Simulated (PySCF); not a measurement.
# LiAt: changing the method, part 2 of 2

PySCF 2.14.0; each run moves one setting of the base script, with the edits that it forces. Earlier steps stand in the parts before.

**5. Hcth407**

Edit 3 changes functional: pw91 → hcth407.

The input, input.py:

```python
from pyscf import gto, dft
from pyscf.geomopt.geometric_solver import optimize

mol = gto.M(
    atom='Li 0 0 0; At 0 0 2.52',
    basis='def2-svpd',
    ecp={'At': 'def2-svpd'},
    charge=0,
    spin=0,
    verbose=4,
)
mf = dft.RKS(mol, xc='hcth407')
mf.kernel()
g = mf.nuc_grad_method()
g.grid_response = True
mol_eq = optimize(g.as_scanner(), maxsteps=30)
print('optimised geometry (angstrom)')
print(mol_eq.tostring('raw'))
print('orbital energies (hartree):', mf.mo_energy[..., max(0, mol.nelec[1]-3):mol.nelec[0]+3].round(4))
```

Run with:

```sh
$ OMP_NUM_THREADS=1 python input.py
```

Log:

```text
[... 36 set-up lines left out, the same as in an earlier log ...]
XC functionals = hcth407
    A. D. Boese and N. C. Handy.,  J. Chem. Phys. 114, 5497 (2001)
[... 12 set-up lines left out, the same as in an earlier log ...]
init E= -238.399609195464
  HOMO = -1.14167046913002  LUMO = -0.513984528682309  gap/eV = 17.08020
cycle= 1 E= -269.372130652695  delta_E=  -31  |g|= 2.35  |ddm|= 13.1
  HOMO = -0.0187428529648275  LUMO = 0.0143265307016689  gap/eV = 0.89986
cycle= 2 E= -265.801821486664  delta_E= 3.57  |g|= 3.13  |ddm|= 9.38
  HOMO = -0.419480719051786  LUMO = -0.110406106932577  gap/eV = 8.41035
cycle= 3 E= -270.57491765983  delta_E= -4.77  |g|= 0.528  |ddm|= 4.85
  HOMO = -0.170292175025511  LUMO = -0.0709581328577205  gap/eV = 2.70302
cycle= 4 E= -270.635806885992  delta_E= -0.0609  |g|= 0.481  |ddm|= 1.96
  HOMO = -0.173291104921111  LUMO = -0.0685533508389495  gap/eV = 2.85006
cycle= 5 E= -270.739284401613  delta_E= -0.103  |g|= 0.0552  |ddm|= 0.713
  HOMO = -0.187625847345978  LUMO = -0.0886444604613521  gap/eV = 2.69342
cycle= 6 E= -270.740326250088  delta_E= -0.00104  |g|= 0.0155  |ddm|= 0.146
  HOMO = -0.186967289891547  LUMO = -0.0905557034652933  gap/eV = 2.62349
cycle= 7 E= -270.740441979587  delta_E= -0.000116  |g|= 0.00106  |ddm|= 0.0275
  HOMO = -0.187331968315695  LUMO = -0.0914064850693066  gap/eV = 2.61027
cycle= 8 E= -270.740442551576  delta_E= -5.72e-07  |g|= 0.000158  |ddm|= 0.00403
  HOMO = -0.187320581056302  LUMO = -0.0915330922272322  gap/eV = 2.60651
cycle= 9 E= -270.740442571429  delta_E= -1.99e-08  |g|= 1.14e-05  |ddm|= 0.000405
  HOMO = -0.187321149881772  LUMO = -0.0915518118845426  gap/eV = 2.60602
cycle= 10 E= -270.740442571494  delta_E= -6.5e-11  |g|= 3.15e-06  |ddm|= 5.26e-05
  HOMO = -0.18732001324575  LUMO = -0.0915527994225513  gap/eV = 2.60596
Extra cycle  E= -270.740442571487  delta_E= 7.16e-12  |g|= 5.12e-06  |ddm|= 1.53e-05
converged SCF energy = -270.740442571487
Create scanner for <class 'pyscf.grad.rks.Gradients'>
Create scanner for <class 'pyscf.dft.rks.RKS'>
input.py

Current date and time:

#|     Arguments passed to driver run_optimizer():      |#
logIni                    <dir>
maxiter                   30
----------------------------------------------------------
Custom engine selected.
Bonds will be generated from interatomic distances less than 1.20 times sum of covalent radii
6 internal coordinates being used (instead of 6 Cartesians)
Internal coordinate system (atoms numbered from 1):
Distance 1-2
Translation-X 1-2
Translation-Y 1-2
Translation-Z 1-2
Rotation-A 1-2
Rotation-B 1-2
Rotation-C 1-2
> ===== Optimization Info: ====
> Job type: Energy minimization
> Maximum number of optimization cycles: 30
> Initial / maximum trust radius (Angstrom): 0.100 / 0.300
> Convergence Criteria:
> Will converge when all 5 criteria are reached:
>  |Delta-E| < 1.00e-06
>  RMS-Grad  < 3.00e-04
>  Max-Grad  < 4.50e-04
>  RMS-Disp  < 1.20e-03
>  Max-Disp  < 1.80e-03
> === End Optimization Info ===

Geometry optimization cycle 1
Cartesian coordinates (Angstrom)
 Atom        New coordinates             dX        dY        dZ
  Li   0.000000   0.000000   0.000000    0.000000  0.000000  0.000000
  At   0.000000   0.000000   2.520000    0.000000  0.000000  0.000000

WARN: Mole.unit (angstrom) is changed to Bohr

New geometry
   1 Li     0.000000000000   0.000000000000   0.000000000000 AA    0.000000000000   0.000000000000   0.000000000000 Bohr
   2 At     0.000000000000   0.000000000000   2.520000000000 AA    0.000000000000   0.000000000000   4.762109833904 Bohr

******** <class 'pyscf.scf.hf.RKS_Scanner'> ********
method = RKS_Scanner
initial guess = minao
damping factor = 0
level_shift factor = 0
DIIS = <class 'pyscf.scf.diis.CDIIS'>
diis_start_cycle = 1
diis_space = 8
diis_damp = 0
SCF conv_tol = 1e-09
SCF conv_tol_grad = None
SCF max_cycles = 50
direct_scf = True
direct_scf_tol = 1e-13
XC library pyscf.dft.libxc version 7.0.0
    S. Lehtola, C. Steigemann, M. J.T. Oliveira, and M. A.L. Marques.,  SoftwareX 7, 1–5 (2018)
XC functionals = hcth407
    A. D. Boese and N. C. Handy.,  J. Chem. Phys. 114, 5497 (2001)
radial grids:
    Treutler-Ahlrichs [JCP 102, 346 (1995); DOI:10.1063/1.469408] (M4) radial grids

becke partition: Becke, JCP 88, 2547 (1988); DOI:10.1063/1.454033
pruning grids: <function nwchem_prune>
grids dens level: 3
symmetrized grids: False
atomic radii adjust function: <function treutler_atomic_radii_adjust>
small_rho_cutoff = 0
Set gradient conv threshold to 3.16228e-05
tot grids = 37736
init E= -270.740442571487
  HOMO = -0.187321664497349  LUMO = -0.0915526010331584  gap/eV = 2.60601
cycle= 1 E= -270.740442571469  delta_E= 1.77e-11  |g|= 8.12e-06  |ddm|= 2.52e-05
  HOMO = -0.18731911323586  LUMO = -0.091553051047633  gap/eV = 2.60593
Extra cycle  E= -270.740442571425  delta_E= 4.4e-11  |g|= 1.28e-05  |ddm|= 3.95e-05
converged SCF energy = -270.740442571425

******** <class 'pyscf.grad.rhf.Gradients_Scanner'> for <class 'pyscf.scf.hf.RKS_Scanner'> ********
unit = Eh/Bohr
grid_response = True
--------------- RKS_Scanner gradients ---------------
         x                y                z
0 Li     0.0000000000    -0.0000000000    -0.0018232154
1 At    -0.0000000000     0.0000000000     0.0018232154
----------------------------------------------
cycle 1: E = -270.740442571  dE = -270.74  norm(grad) = 0.00257842
Step    0 : Gradient = 1.823e-03/1.823e-03 (rms/max) Energy = -270.7404425714
Hessian Eigenvalues: 5.00000e-02 5.00000e-02 5.00000e-02 ... 5.00000e-02 5.00000e-02 5.09765e-02

Geometry optimization cycle 2
Cartesian coordinates (Angstrom)
 Atom        New coordinates             dX        dY        dZ
  Li  -0.000000   0.000000   0.009463   -0.000000  0.000000  0.009463
  At   0.000000  -0.000000   2.510537    0.000000 -0.000000 -0.009463
New geometry
   1 Li    -0.000000000000   0.000000000000   0.009463226122 AA   -0.000000000000   0.000000000000   0.017882905626 Bohr
   2 At     0.000000000000  -0.000000000000   2.510536773878 AA    0.000000000000  -0.000000000000   4.744226928278 Bohr

******** <class 'pyscf.scf.hf.RKS_Scanner'> ********
method = RKS_Scanner
initial guess = minao
damping factor = 0
level_shift factor = 0
DIIS = <class 'pyscf.scf.diis.CDIIS'>
diis_start_cycle = 1
diis_space = 8
diis_damp = 0
SCF conv_tol = 1e-09
SCF conv_tol_grad = None
SCF max_cycles = 50
direct_scf = True
direct_scf_tol = 1e-13
XC library pyscf.dft.libxc version 7.0.0
    S. Lehtola, C. Steigemann, M. J.T. Oliveira, and M. A.L. Marques.,  SoftwareX 7, 1–5 (2018)
XC functionals = hcth407
    A. D. Boese and N. C. Handy.,  J. Chem. Phys. 114, 5497 (2001)
radial grids:
    Treutler-Ahlrichs [JCP 102, 346 (1995); DOI:10.1063/1.469408] (M4) radial grids

becke partition: Becke, JCP 88, 2547 (1988); DOI:10.1063/1.454033
pruning grids: <function nwchem_prune>
grids dens level: 3
symmetrized grids: False
atomic radii adjust function: <function treutler_atomic_radii_adjust>
small_rho_cutoff = 0
Set gradient conv threshold to 3.16228e-05
tot grids = 37736
init E= -270.741379588152
  HOMO = -0.187372446957021  LUMO = -0.0906189770242332  gap/eV = 2.63280
cycle= 1 E= -270.740476300008  delta_E= 0.000903  |g|= 0.00108  |ddm|= 0.0153
  HOMO = -0.187933050984072  LUMO = -0.0911071507462085  gap/eV = 2.63477
cycle= 2 E= -270.74047599525  delta_E= 3.05e-07  |g|= 0.00132  |ddm|= 0.0036
  HOMO = -0.187992392393672  LUMO = -0.0910193935852091  gap/eV = 2.63877
cycle= 3 E= -270.740476788313  delta_E= -7.93e-07  |g|= 0.000183  |ddm|= 0.0022
  HOMO = -0.187938129444072  LUMO = -0.0910068345682573  gap/eV = 2.63763
cycle= 4 E= -270.74047680496  delta_E= -1.66e-08  |g|= 6.53e-05  |ddm|= 0.000577
  HOMO = -0.187945110710923  LUMO = -0.0910079748626682  gap/eV = 2.63779
cycle= 5 E= -270.740476806232  delta_E= -1.27e-09  |g|= 4.76e-06  |ddm|= 0.000121
  HOMO = -0.187945555370479  LUMO = -0.0910066680232848  gap/eV = 2.63784
cycle= 6 E= -270.740476806246  delta_E= -1.43e-11  |g|= 6.4e-07  |ddm|= 1.13e-05
  HOMO = -0.18794521292475  LUMO = -0.0910064545252744  gap/eV = 2.63784
Extra cycle  E= -270.740476806246  delta_E= 1.71e-13  |g|= 1.06e-06  |ddm|= 3.96e-06
converged SCF energy = -270.740476806246

******** <class 'pyscf.grad.rhf.Gradients_Scanner'> for <class 'pyscf.scf.hf.RKS_Scanner'> ********
unit = Eh/Bohr
grid_response = True
--------------- RKS_Scanner gradients ---------------
         x                y                z
0 Li    -0.0000000000    -0.0000000000    -0.0000567973
1 At     0.0000000000     0.0000000000     0.0000567973
----------------------------------------------
cycle 2: E = -270.740476806  dE = -3.42348e-05  norm(grad) = 8.03235e-05
Step    1 : Displace = 9.463e-03/9.463e-03 (rms/max) Trust = 1.000e-01 (=) Grad = 5.680e-05/5.680e-05 (rms/max) E (change) = -270.7404768062 (-3.423e-05) Quality = 1.050
Hessian Eigenvalues: 4.93885e-02 5.00000e-02 5.00000e-02 ... 5.00000e-02 5.00000e-02 5.00000e-02

Geometry optimization cycle 3
Cartesian coordinates (Angstrom)
 Atom        New coordinates             dX        dY        dZ
  Li   0.000000   0.000000   0.009768    0.000000  0.000000  0.000304
  At  -0.000000  -0.000000   2.510232   -0.000000 -0.000000 -0.000304
New geometry
   1 Li     0.000000000000   0.000000000000   0.009767506027 AA    0.000000000000   0.000000000000   0.018457911312 Bohr
   2 At    -0.000000000000  -0.000000000000   2.510232493973 AA   -0.000000000000  -0.000000000000   4.743651922592 Bohr

******** <class 'pyscf.scf.hf.RKS_Scanner'> ********
method = RKS_Scanner
initial guess = minao
damping factor = 0
level_shift factor = 0
DIIS = <class 'pyscf.scf.diis.CDIIS'>
diis_start_cycle = 1
diis_space = 8
diis_damp = 0
SCF conv_tol = 1e-09
SCF conv_tol_grad = None
SCF max_cycles = 50
direct_scf = True
direct_scf_tol = 1e-13
XC library pyscf.dft.libxc version 7.0.0
    S. Lehtola, C. Steigemann, M. J.T. Oliveira, and M. A.L. Marques.,  SoftwareX 7, 1–5 (2018)
XC functionals = hcth407
    A. D. Boese and N. C. Handy.,  J. Chem. Phys. 114, 5497 (2001)
radial grids:
    Treutler-Ahlrichs [JCP 102, 346 (1995); DOI:10.1063/1.469408] (M4) radial grids

becke partition: Becke, JCP 88, 2547 (1988); DOI:10.1063/1.454033
pruning grids: <function nwchem_prune>
grids dens level: 3
symmetrized grids: False
atomic radii adjust function: <function treutler_atomic_radii_adjust>
small_rho_cutoff = 0
Set gradient conv threshold to 3.16228e-05
tot grids = 37736
init E= -270.74050641988
  HOMO = -0.18794726425252  LUMO = -0.0909763191563533  gap/eV = 2.63871
cycle= 1 E= -270.74047684459  delta_E= 2.96e-05  |g|= 3.57e-05  |ddm|= 0.000498
  HOMO = -0.187964821815815  LUMO = -0.0909921353579914  gap/eV = 2.63876
cycle= 2 E= -270.740476844231  delta_E= 3.59e-10  |g|= 4.41e-05  |ddm|= 0.00012
  HOMO = -0.187967081988549  LUMO = -0.0909893180731993  gap/eV = 2.63890
cycle= 3 E= -270.740476845118  delta_E= -8.87e-10  |g|= 5.86e-06  |ddm|= 7.45e-05
  HOMO = -0.187964053858558  LUMO = -0.0909889557603876  gap/eV = 2.63883
Extra cycle  E= -270.740476845095  delta_E= 2.35e-11  |g|= 9.64e-06  |ddm|= 3.53e-05
converged SCF energy = -270.740476845095

******** <class 'pyscf.grad.rhf.Gradients_Scanner'> for <class 'pyscf.scf.hf.RKS_Scanner'> ********
unit = Eh/Bohr
grid_response = True
--------------- RKS_Scanner gradients ---------------
         x                y                z
0 Li    -0.0000000000     0.0000000000     0.0000021488
1 At     0.0000000000    -0.0000000000    -0.0000021488
----------------------------------------------
cycle 3: E = -270.740476845  dE = -3.8849e-08  norm(grad) = 3.03881e-06
Step    2 : Displace = 3.043e-04/3.043e-04 (rms/max) Trust = 1.414e-01 (+) Grad = 2.149e-06/2.149e-06 (rms/max) E (change) = -270.7404768451 (-3.885e-08) Quality = 1.190
Hessian Eigenvalues: 4.93885e-02 5.00000e-02 5.00000e-02 ... 5.00000e-02 5.00000e-02 5.00000e-02
Converged! =D

    #| If this code has benefited your research, please support us by citing: |#
    #| Wang, L.-P.; Song, C.C. (2016) "Geometry optimization made simple with |#
    #| translation and rotation coordinates", J. Chem, Phys. 144, 214108.     |#
    #|                                     |#
optimised geometry (angstrom)
Li          0.00000000        0.00000000        0.00976751
At         -0.00000000       -0.00000000        2.51023249
orbital energies (hartree): [-0.217  -0.1873 -0.1873 -0.0916 -0.0305 -0.0305]
```

It took 7.1 s on 1 thread of Arm Neoverse V1, shared host.

Result: at the starting geometry E(SCF) = -270.740443 Eh, 10 cycles, optimised bond 2.500 Å in 3 steps; the optimisation lowers the energy by 0.001 eV.

Step by step:

```csv
step,energy from step 1 (hartree)
1,0.000000
2,-0.000034
3,-0.000034
```

The bond:

```
   bond  before (Å)  after (Å)  change (Å)
Li1–At2       2.520      2.500      -0.020
```

**6. Comparison**

This closing draws on all 2 parts.

| run | E(SCF) (hartree) | from base (eV) | cycles | gap (eV) | SCF dipole (D) | after the SCF |
| --- | --- | --- | --- | --- | --- | --- |
| base | -270.173854 | 0 | 10 | 2.75 | n/a | bond 2.488 Å, -0.003 eV |
| slater, (poor choice) | -267.773668 | not comparable | 11 | 2.62 | n/a | bond 2.510 Å, 0.000 eV |
| stability test | -270.173854 | 0.0000 | 10 | 2.75 | 7.03 | stable |
| hcth407 | -270.740443 | not comparable | 10 | 2.60 | n/a | bond 2.500 Å, -0.001 eV |

SCF columns refer to the geometry typed in the script.

Wall time on 1 thread of Arm Neoverse V1, shared host, start-up included: base 7.4 s; slater, (poor choice) 5.6 s; stability test 13 s; hcth407 7.1 s.

In words: Total energies of different functionals can't be compared with each other; differences within one functional can. Rows marked «poor choice» come from settings spoiled on purpose.
